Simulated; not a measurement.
# ZnO2: the cost of one run

Computed with an electronic-structure code (DFT LDA, scalar-relativistic, plane waves, PAW, unless a step's input says otherwise).

42 further runs of the same task are left out: 42 set aside as unsound or not needed.

### 1 Starting point

The structure is cubic, space group Pa-3 (No. 205). The conventional cell has a = 4.802 Å, b = 4.802 Å, c = 4.802 Å, α = 90.00°, β = 90.00°, γ = 90.00°. Around Zn (site symmetry -3) lie 6 O at 2.07 Å. Around O (site symmetry 3) lie 1 O at 1.46 Å and 3 Zn at 2.07 Å.

Coordinates:

```
CELL_PARAMETERS angstrom
4.80231 0.00000 0.00000
0.00000 4.80231 0.00000
0.00000 0.00000 4.80231
ATOMIC_POSITIONS crystal
Zn 0.00000 0.50000 0.50000
Zn 0.50000 0.50000 0.00000
Zn 0.50000 0.00000 0.50000
Zn 0.00000 0.00000 0.00000
O 0.41241 0.08759 0.91241
O 0.08759 0.91241 0.41241
O 0.91241 0.41241 0.08759
O 0.58759 0.58759 0.58759
O 0.41241 0.41241 0.41241
O 0.08759 0.58759 0.91241
O 0.91241 0.08759 0.58759
O 0.58759 0.91241 0.08759
```

It goes back to an entry of the Materials Project, which need not be the stable form.

This cell was relaxed beforehand with the same method: volume 9.23 Å³/atom, gap on the mesh 2.34 eV.

### 2 What is varied

The energy is mapped over volume and the cell's shape.

The axes are (1) volume per atom: 9 values from 8.491 to 9.968 Å³; (2) length along [111] over the lengths across it, relative to the cubic cell: 9 values from 0.834 to 1.200.

Nothing else is relaxed (fractional coordinates fixed). Energies count from the relaxed crystal. Points are written as (first, second).

### 3 Grid point (8.860 Å³, 0.834)

Contents of input.yaml:

```yaml
crystal:
  lattice:
    - [4.7544802, -0.2792015476, -0.2792015476]
    - [-0.2792015476, 4.7544802, -0.2792015476]
    - [-0.2792015476, -0.2792015476, 4.7544802]
  atoms:
    - { symbol: Zn, position: [0.0, 0.5, 0.5] }
    - { symbol: Zn, position: [0.5, 0.5, 0.0] }
    - { symbol: Zn, position: [0.5, 0.0, 0.5] }
    - { symbol: Zn, position: [0.0, 0.0, 0.0] }
    - { symbol: O, position: [0.4124106094, 0.0875893906, 0.9124106094] }
    - { symbol: O, position: [0.0875893906, 0.9124106094, 0.4124106094] }
    - { symbol: O, position: [0.9124106094, 0.4124106094, 0.0875893906] }
    - { symbol: O, position: [0.5875893906, 0.5875893906, 0.5875893906] }
    - { symbol: O, position: [0.4124106094, 0.4124106094, 0.4124106094] }
    - { symbol: O, position: [0.0875893906, 0.5875893906, 0.9124106094] }
    - { symbol: O, position: [0.9124106094, 0.0875893906, 0.5875893906] }
    - { symbol: O, position: [0.5875893906, 0.9124106094, 0.0875893906] }
basis:
  ecutwfc: 520.0
kpoints:
  mp_grid: { grid: [6, 6, 6] }
hamiltonian:
  xc: lda
  pseudopotentials: { kind: paw, paw: { folder: soft_1 } }
scf:
  occupations: { method: gaussian, width: 0.05 }
output:
  forces: true
  stress: true
  eigenvalues: true
```

Started as:

```
$ dft run input.yaml --threads 4 --pin off --max-ram 8192MiB --backend cpu --events-out ev --progress --plain --runs-dir out
```


About 7 s, with a peak of 0.7 GiB.

Hardware used: 4 threads of Intel Xeon Platinum 8259CL (Skylake/Cascade Lake). The host was shared with other jobs. The program was a development build.
